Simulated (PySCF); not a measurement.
# Th⁵⁰⁺, Th⁵¹⁺: ionisation energy in even-tempered 17s11p8d4f3g, part 2 of 2

Wanted: the ionisation energy of thorium, up a ladder of methods.

PySCF 2.14.0; even-tempered 17s11p8d4f3g, the non-relativistic Hamiltonian (point nucleus). The scripts are equivalent inputs of a driver's runs. The steps go on from the part before.

## (3) Th⁵¹⁺: the ladder of methods

**UHF**

input.py reads:

```python
from pyscf import gto, scf, dft, mp, cc
mol = gto.M(atom="Th 0 0 0", charge=51, spin=3, symmetry="D2h",
            basis=gto.etbs([(0, 17, 6.6, 2.5), (1, 11, 8.6, 2.5), (2, 8, 8.6, 2.5), (3, 4, 37, 2.7), (4, 3, 55, 2.7)]))
mf = scf.UHF(mol)
mf.irrep_nelec = {'Ag': (6, 6), 'B1g': (2, 1), 'B2g': (2, 1), 'B3g': (2, 1), 'B1u': (3, 3), 'B2u': (3, 3), 'B3u': (3, 3)}
mf.kernel()
```

The log of the run:

```text
damping factor = 0
level_shift factor = 0
DIIS = <class 'pyscf.scf.diis.CDIIS'>
diis_start_cycle = 1
diis_space = 10
diis_damp = 0
SCF conv_tol = 1e-09
SCF conv_tol_grad = None
number electrons alpha = 21  beta = 18
cycle= 1 E= -22468.3324333663  delta_E= -0.0084  |g|= 0.0516  |ddm|= 0.0273
cycle= 2 E= -22468.3325164916  delta_E= -8.31e-05  |g|= 0.0057  |ddm|= 0.00271
cycle= 3 E= -22468.3325175172  delta_E= -1.03e-06  |g|= 9.57e-05  |ddm|= 0.000337
cycle= 4 E= -22468.3325175172  delta_E= -8.73e-11  |g|= 1.1e-05  |ddm|= 3.61e-06
converged SCF energy = -22468.3325175172  <S^2> = 3.7504256  2S+1 = 4.0002128
```

CPU time 14 s on a shared host, the integrals not counted.

The occupied shells:

| shell | electrons | mean orbital energy (eV) | spread (eV) | rms radius (bohr) |
| --- | --- | --- | --- | --- |
| 1s α | 1 | -99253.3 | 0 | 0.0194 |
| 1s β | 1 | -99252.9 | 0 | 0.0194 |
| 2s α | 1 | -19463.5 | 0 | 0.0761 |
| 2s β | 1 | -19453.7 | 0 | 0.0761 |
| 2p α | 3 | -18886.3 | 0 | 0.0653 |
| 2p β | 3 | -18876.4 | 0 | 0.0653 |
| 3s α | 1 | -6781.4 | 0 | 0.184 |
| 3s β | 1 | -6776.0 | 0 | 0.184 |
| 3p α | 3 | -6508.2 | 0 | 0.176 |
| 3p β | 3 | -6503.0 | 0 | 0.176 |
| 3d α | 5 | -6013.1 | 7.771 | 0.153 |
| 3d β | 5 | -6003.8 | 2.400 | 0.153 |
| 4s α | 1 | -3244.6 | 0 | 0.364 |
| 4s β | 1 | -3224.1 | 0 | 0.364 |
| 4p α | 3 | -3116.1 | 0 | 0.361 |
| 4p β | 3 | -3090.5 | 0 | 0.361 |
| 4d α | 3 | -2901.6 | 0 | 0.344 |

⟨S²⟩ = 3.750, ⟨L²⟩ = 12.01.

Spin-orbit constants on these orbitals (cm⁻¹; bare nucleus, screened nucleus, mean field): 4d 169400, 150600, 148000. To first order in LS coupling the lowest level has J = 3/2 and lies 36.7 eV below the centre of the term.

A non-relativistic calculation at this Z misses sizeable relativistic shifts. Spin-orbit coupling is strong in this species (close to jj coupling), so the high-spin LS determinant is a model state, not a physical level.

**LDA**

input.py differs from the last one in:

```diff
@@ -3,3 +3,3 @@
             basis=gto.etbs([(0, 17, 6.6, 2.5), (1, 11, 8.6, 2.5), (2, 8, 8.6, 2.5), (3, 4, 37, 2.7), (4, 3, 55, 2.7)]))
-mf = scf.UHF(mol)
+mf = dft.UKS(mol, xc="LDA,VWN")
 mf.irrep_nelec = {'Ag': (6, 6), 'B1g': (2, 1), 'B2g': (2, 1), 'B3g': (2, 1), 'B1u': (3, 3), 'B2u': (3, 3), 'B3u': (3, 3)}
```

The log of the run:

```text
damping factor = 0
level_shift factor = 0
DIIS = <class 'pyscf.scf.diis.CDIIS'>
diis_start_cycle = 1
diis_space = 10
diis_damp = 0
SCF conv_tol = 1e-09
SCF conv_tol_grad = None
number electrons alpha = 21  beta = 18
XC functionals = LDA,VWN
    P. A. M. Dirac.,  Math. Proc. Cambridge Philos. Soc. 26, 376 (1930)
    F. Bloch.,  Z. Phys. 57, 545 (1929)
    S. H. Vosko, L. Wilk, and M. Nusair.,  Can. J. Phys. 58, 1200 (1980)
cycle= 1 E= -22459.0483313322  delta_E= -0.0305  |g|= 0.0657  |ddm|= 0.139
cycle= 2 E= -22459.0483400233  delta_E= -8.69e-06  |g|= 0.00708  |ddm|= 0.00146
cycle= 3 E= -22459.0483402028  delta_E= -1.79e-07  |g|= 0.000452  |ddm|= 0.000253
cycle= 4 E= -22459.0483402041  delta_E= -1.3e-09  |g|= 1.27e-05  |ddm|= 3.55e-05
cycle= 5 E= -22459.048340204  delta_E= 5.82e-11  |g|= 2.42e-08  |ddm|= 1.41e-06
converged SCF energy = -22459.048340204  <S^2> = 3.7500209  2S+1 = 4.0000104
```

It used 2.4 s of CPU time after the integrals (shared host).

**PBE**

input.py reads:

```python
from pyscf import gto, scf, dft, mp, cc
mol = gto.M(atom="Th 0 0 0", charge=51, spin=3, symmetry="D2h",
            basis=gto.etbs([(0, 17, 6.6, 2.5), (1, 11, 8.6, 2.5), (2, 8, 8.6, 2.5), (3, 4, 37, 2.7), (4, 3, 55, 2.7)]))
mf = dft.UKS(mol, xc="PBE")
mf.irrep_nelec = {'Ag': (6, 6), 'B1g': (2, 1), 'B2g': (2, 1), 'B3g': (2, 1), 'B1u': (3, 3), 'B2u': (3, 3), 'B3u': (3, 3)}
mf.kernel()
```

The log of the run:

```text
damping factor = 0
level_shift factor = 0
DIIS = <class 'pyscf.scf.diis.CDIIS'>
diis_start_cycle = 1
diis_space = 10
diis_damp = 0
SCF conv_tol = 1e-09
SCF conv_tol_grad = None
number electrons alpha = 21  beta = 18
XC functionals = PBE
    J. P. Perdew, K. Burke, and M. Ernzerhof.,  Phys. Rev. Lett. 77, 3865 (1996)
    J. P. Perdew, K. Burke, and M. Ernzerhof.,  Phys. Rev. Lett. 78, 1396 (1997)
    J. P. Perdew, K. Burke, and M. Ernzerhof.,  Phys. Rev. Lett. 77, 3865 (1996)
    J. P. Perdew, K. Burke, and M. Ernzerhof.,  Phys. Rev. Lett. 78, 1396 (1997)
cycle= 1 E= -22469.503823561  delta_E= -0.0198  |g|= 0.02  |ddm|= 0.0976
cycle= 2 E= -22469.5038275624  delta_E= -4e-06  |g|= 0.00193  |ddm|= 0.00366
cycle= 3 E= -22469.5038275996  delta_E= -3.72e-08  |g|= 0.00033  |ddm|= 0.000281
cycle= 4 E= -22469.5038276002  delta_E= -5.75e-10  |g|= 3.39e-06  |ddm|= 2.06e-05
converged SCF energy = -22469.5038276002  <S^2> = 3.7500466  2S+1 = 4.0000233
```

CPU time 2.8 s on a shared host, the integrals not counted.

**PBE0**

input.py reads:

```python
from pyscf import gto, scf, dft, mp, cc
mol = gto.M(atom="Th 0 0 0", charge=51, spin=3, symmetry="D2h",
            basis=gto.etbs([(0, 17, 6.6, 2.5), (1, 11, 8.6, 2.5), (2, 8, 8.6, 2.5), (3, 4, 37, 2.7), (4, 3, 55, 2.7)]))
mf = dft.UKS(mol, xc="PBE0")
mf.irrep_nelec = {'Ag': (6, 6), 'B1g': (2, 1), 'B2g': (2, 1), 'B3g': (2, 1), 'B1u': (3, 3), 'B2u': (3, 3), 'B3u': (3, 3)}
mf.kernel()
```

The log of the run:

```text
damping factor = 0
level_shift factor = 0
DIIS = <class 'pyscf.scf.diis.CDIIS'>
diis_start_cycle = 1
diis_space = 10
diis_damp = 0
SCF conv_tol = 1e-09
SCF conv_tol_grad = None
number electrons alpha = 21  beta = 18
XC functionals = PBE0
    C. Adamo and V. Barone.,  J. Chem. Phys. 110, 6158 (1999)
    M. Ernzerhof and G. E. Scuseria.,  J. Chem. Phys. 110, 5029 (1999)
cycle= 1 E= -22469.7864211493  delta_E= -0.0122  |g|= 0.0196  |ddm|= 0.0704
cycle= 2 E= -22469.7864254667  delta_E= -4.32e-06  |g|= 0.00128  |ddm|= 0.00325
cycle= 3 E= -22469.7864254833  delta_E= -1.66e-08  |g|= 0.000235  |ddm|= 0.000136
cycle= 4 E= -22469.7864254837  delta_E= -3.2e-10  |g|= 4.4e-06  |ddm|= 1.56e-05
converged SCF energy = -22469.7864254837  <S^2> = 3.7501055  2S+1 = 4.0000527
```

It used 5.3 s of CPU time after the integrals (shared host).

**r2SCAN**

input.py reads:

```python
from pyscf import gto, scf, dft, mp, cc
mol = gto.M(atom="Th 0 0 0", charge=51, spin=3, symmetry="D2h",
            basis=gto.etbs([(0, 17, 6.6, 2.5), (1, 11, 8.6, 2.5), (2, 8, 8.6, 2.5), (3, 4, 37, 2.7), (4, 3, 55, 2.7)]))
mf = dft.UKS(mol, xc="R2SCAN")
mf.irrep_nelec = {'Ag': (6, 6), 'B1g': (2, 1), 'B2g': (2, 1), 'B3g': (2, 1), 'B1u': (3, 3), 'B2u': (3, 3), 'B3u': (3, 3)}
mf.kernel()
```

The log of the run:

```text
damping factor = 0
level_shift factor = 0
DIIS = <class 'pyscf.scf.diis.CDIIS'>
diis_start_cycle = 1
diis_space = 10
diis_damp = 0
SCF conv_tol = 1e-09
SCF conv_tol_grad = None
number electrons alpha = 21  beta = 18
XC functionals = R2SCAN
    J. W. Furness, A. D. Kaplan, J. Ning, J. P. Perdew, and J. Sun.,  J. Phys. Chem. Lett. 11, 8208-8215 (2020)
    J. W. Furness, A. D. Kaplan, J. Ning, J. P. Perdew, and J. Sun.,  J. Phys. Chem. Lett. 11, 9248-9248 (2020)
    J. W. Furness, A. D. Kaplan, J. Ning, J. P. Perdew, and J. Sun.,  J. Phys. Chem. Lett. 11, 8208-8215 (2020)
    J. W. Furness, A. D. Kaplan, J. Ning, J. P. Perdew, and J. Sun.,  J. Phys. Chem. Lett. 11, 9248-9248 (2020)
cycle= 1 E= -22470.1570182809  delta_E= -0.0105  |g|= 0.0293  |ddm|= 0.0969
cycle= 2 E= -22470.157023276  delta_E= -5e-06  |g|= 0.00418  |ddm|= 0.000972
cycle= 3 E= -22470.1570233621  delta_E= -8.61e-08  |g|= 0.000261  |ddm|= 0.000243
cycle= 4 E= -22470.1570233625  delta_E= -3.46e-10  |g|= 2.32e-06  |ddm|= 1.3e-05
converged SCF energy = -22470.1570233625  <S^2> = 3.7501451  2S+1 = 4.0000725
```

CPU time 7 s on a shared host, the integrals not counted.

**revPBE**

input.py reads:

```python
from pyscf import gto, scf, dft, mp, cc
mol = gto.M(atom="Th 0 0 0", charge=51, spin=3, symmetry="D2h",
            basis=gto.etbs([(0, 17, 6.6, 2.5), (1, 11, 8.6, 2.5), (2, 8, 8.6, 2.5), (3, 4, 37, 2.7), (4, 3, 55, 2.7)]))
mf = dft.UKS(mol, xc="PBE_R,PBE")
mf.irrep_nelec = {'Ag': (6, 6), 'B1g': (2, 1), 'B2g': (2, 1), 'B3g': (2, 1), 'B1u': (3, 3), 'B2u': (3, 3), 'B3u': (3, 3)}
mf.kernel()
```

The log of the run:

```text
damping factor = 0
level_shift factor = 0
DIIS = <class 'pyscf.scf.diis.CDIIS'>
diis_start_cycle = 1
diis_space = 10
diis_damp = 0
SCF conv_tol = 1e-09
SCF conv_tol_grad = None
number electrons alpha = 21  beta = 18
XC functionals = PBE_R,PBE
    Y. Zhang and W. Yang.,  Phys. Rev. Lett. 80, 890 (1998)
    J. P. Perdew, K. Burke, and M. Ernzerhof.,  Phys. Rev. Lett. 77, 3865 (1996)
    J. P. Perdew, K. Burke, and M. Ernzerhof.,  Phys. Rev. Lett. 78, 1396 (1997)
cycle= 1 E= -22469.9744776257  delta_E= -0.0191  |g|= 0.0204  |ddm|= 0.0908
cycle= 2 E= -22469.974482045  delta_E= -4.42e-06  |g|= 0.00231  |ddm|= 0.00385
cycle= 3 E= -22469.9744820934  delta_E= -4.84e-08  |g|= 0.000359  |ddm|= 0.000302
cycle= 4 E= -22469.974482094  delta_E= -6.8e-10  |g|= 3.58e-06  |ddm|= 2e-05
converged SCF energy = -22469.974482094  <S^2> = 3.7500494  2S+1 = 4.0000247
```

It used 2.7 s of CPU time after the integrals (shared host).

**TPSS**

input.py reads:

```python
from pyscf import gto, scf, dft, mp, cc
mol = gto.M(atom="Th 0 0 0", charge=51, spin=3, symmetry="D2h",
            basis=gto.etbs([(0, 17, 6.6, 2.5), (1, 11, 8.6, 2.5), (2, 8, 8.6, 2.5), (3, 4, 37, 2.7), (4, 3, 55, 2.7)]))
mf = dft.UKS(mol, xc="TPSS")
mf.irrep_nelec = {'Ag': (6, 6), 'B1g': (2, 1), 'B2g': (2, 1), 'B3g': (2, 1), 'B1u': (3, 3), 'B2u': (3, 3), 'B3u': (3, 3)}
mf.kernel()
```

The log of the run:

```text
damping factor = 0
level_shift factor = 0
DIIS = <class 'pyscf.scf.diis.CDIIS'>
diis_start_cycle = 1
diis_space = 10
diis_damp = 0
SCF conv_tol = 1e-09
SCF conv_tol_grad = None
number electrons alpha = 21  beta = 18
XC functionals = TPSS
    J. Tao, J. P. Perdew, V. N. Staroverov, and G. E. Scuseria.,  Phys. Rev. Lett. 91, 146401 (2003)
    J. P. Perdew, J. Tao, V. N. Staroverov, and G. E. Scuseria.,  J. Chem. Phys. 120, 6898 (2004)
    J. Tao, J. P. Perdew, V. N. Staroverov, and G. E. Scuseria.,  Phys. Rev. Lett. 91, 146401 (2003)
    J. P. Perdew, J. Tao, V. N. Staroverov, and G. E. Scuseria.,  J. Chem. Phys. 120, 6898 (2004)
cycle= 1 E= -22469.6341233446  delta_E= -0.0124  |g|= 0.0328  |ddm|= 0.0793
cycle= 2 E= -22469.6341273469  delta_E= -4e-06  |g|= 0.00424  |ddm|= 0.00125
cycle= 3 E= -22469.634127416  delta_E= -6.91e-08  |g|= 0.000177  |ddm|= 0.000152
cycle= 4 E= -22469.6341274161  delta_E= -1.46e-10  |g|= 7.18e-06  |ddm|= 1.71e-05
converged SCF energy = -22469.6341274161  <S^2> = 3.7500675  2S+1 = 4.0000338
```

It used 7.1 s of CPU time after the integrals (shared host).

**MP2 (outer shells)**

input.py reads:

```python
from pyscf import gto, scf, dft, mp, cc
mol = gto.M(atom="Th 0 0 0", charge=51, spin=3, symmetry="D2h",
            basis=gto.etbs([(0, 17, 6.6, 2.5), (1, 11, 8.6, 2.5), (2, 8, 8.6, 2.5), (3, 4, 37, 2.7), (4, 3, 55, 2.7)]))
mf = scf.UHF(mol)
mf.irrep_nelec = {'Ag': (6, 6), 'B1g': (2, 1), 'B2g': (2, 1), 'B3g': (2, 1), 'B1u': (3, 3), 'B2u': (3, 3), 'B3u': (3, 3)}
mf.kernel()
mp.UMP2(mf, frozen=14).kernel()
```

The driver printed no log here.

It used 3 s of CPU time after the integrals (shared host).

With 11 electrons correlated, the MP2 correlation energy is -0.30584 hartree (-0.09013 same spin, -0.21571 opposite spin); the SCS form gives -0.28890. Largest pairs of shells: 4p-4p -0.1500, 4p-4d -0.0998, 4s-4p -0.0246, 4s-4d -0.0149, 4d-4d -0.0099.

Radial density 4πr²ρ of Th⁵¹⁺ at UHF:

| r (bohr) | density | spin density |
| --- | --- | --- |
| 0.000327 | 0.666 | 0.000 |
| 0.000550 | 1.81 | 0.000 |
| 0.000925 | 4.79 | 0.000 |
| 0.00156 | 12.1 | 0.000 |
| 0.00262 | 28.3 | 0.000 |
| 0.00440 | 58.1 | 0.000 |
| 0.00740 | 96.7 | 0.000 |
| 0.0125 | 117 | 0.004 |
| 0.0209 | 109 | 0.055 |
| 0.0352 | 139 | 0.532 |
| 0.0593 | 159 | 2.895 |
| 0.0997 | 138 | 5.010 |
| 0.168 | 117 | -0.057 |
| 0.282 | 52.8 | 11.944 |
| 0.474 | 16.0 | 3.484 |
| 0.798 | 0.113 | 0.031 |

## (4) Orbital energies side by side

Highest occupied Hartree-Fock shell of each state: Th⁵⁰⁺ 4d α at -2831.2 eV; Th⁵¹⁺ 4d α at -2901.6 eV.

## (5) Differences of total energies

Ionisation energy: Th⁵⁰⁺ [Kr] 4d4 (5D) → Th⁵¹⁺ [Kr] 4d3 (4F).

| method | value (eV) | less the reference (eV) | CPU time, both states (s) |
| --- | --- | --- | --- |
| UHF | 2827.7 | -36.3 | 29 |
| LDA | 2829.2 | -34.8 | 4.7 |
| PBE | 2828.8 | -35.2 | 5.5 |
| PBE0 | 2829.0 | -35.0 | 11 |
| r2SCAN | 2828.7 | -35.3 | 14 |
| revPBE | 2828.8 | -35.2 | 5.5 |
| TPSS | 2828.3 | -35.7 | 14 |
| MP2 (outer shells) | 2827.4 | -36.6 | 35 |
| SCS-MP2 (outer shells) | 2827.1 | -36.9 | 35 |

Reference: 2864 ± 4 eV (theoretical estimate listed by NIST; NIST Atomic Spectra Database, ionization energies). Spin-orbit coupling is strong in these open shells (close to jj coupling). The scalar numbers leave it out, so it can dominate the gap to the real levels. The calculation is non-relativistic, so it cannot be held against the reference.

Times are CPU seconds on a shared host without the integrals; correlated rows include their Hartree-Fock run, whose time holds the symmetry-adapted start and any spin-orbit constants, while functionals begin from orbitals already made.

## (6) What came out

What follows sums up all 2 parts.

```
                quantity                                                         value
ionisation energy, Th⁵⁰⁺  UHF 2827.7, MP2 (outer shells) 2827.4 eV; reference 2864 ± 4
```

The methods span 2.021 eV, from SCS-MP2 (outer shells) (2827.1) to LDA (2829.2). The reference is uncertain or not like for like (spin-orbit coupling or other relativistic terms), so no ranking of close methods is drawn. The basis is finite, and no extrapolation was made.
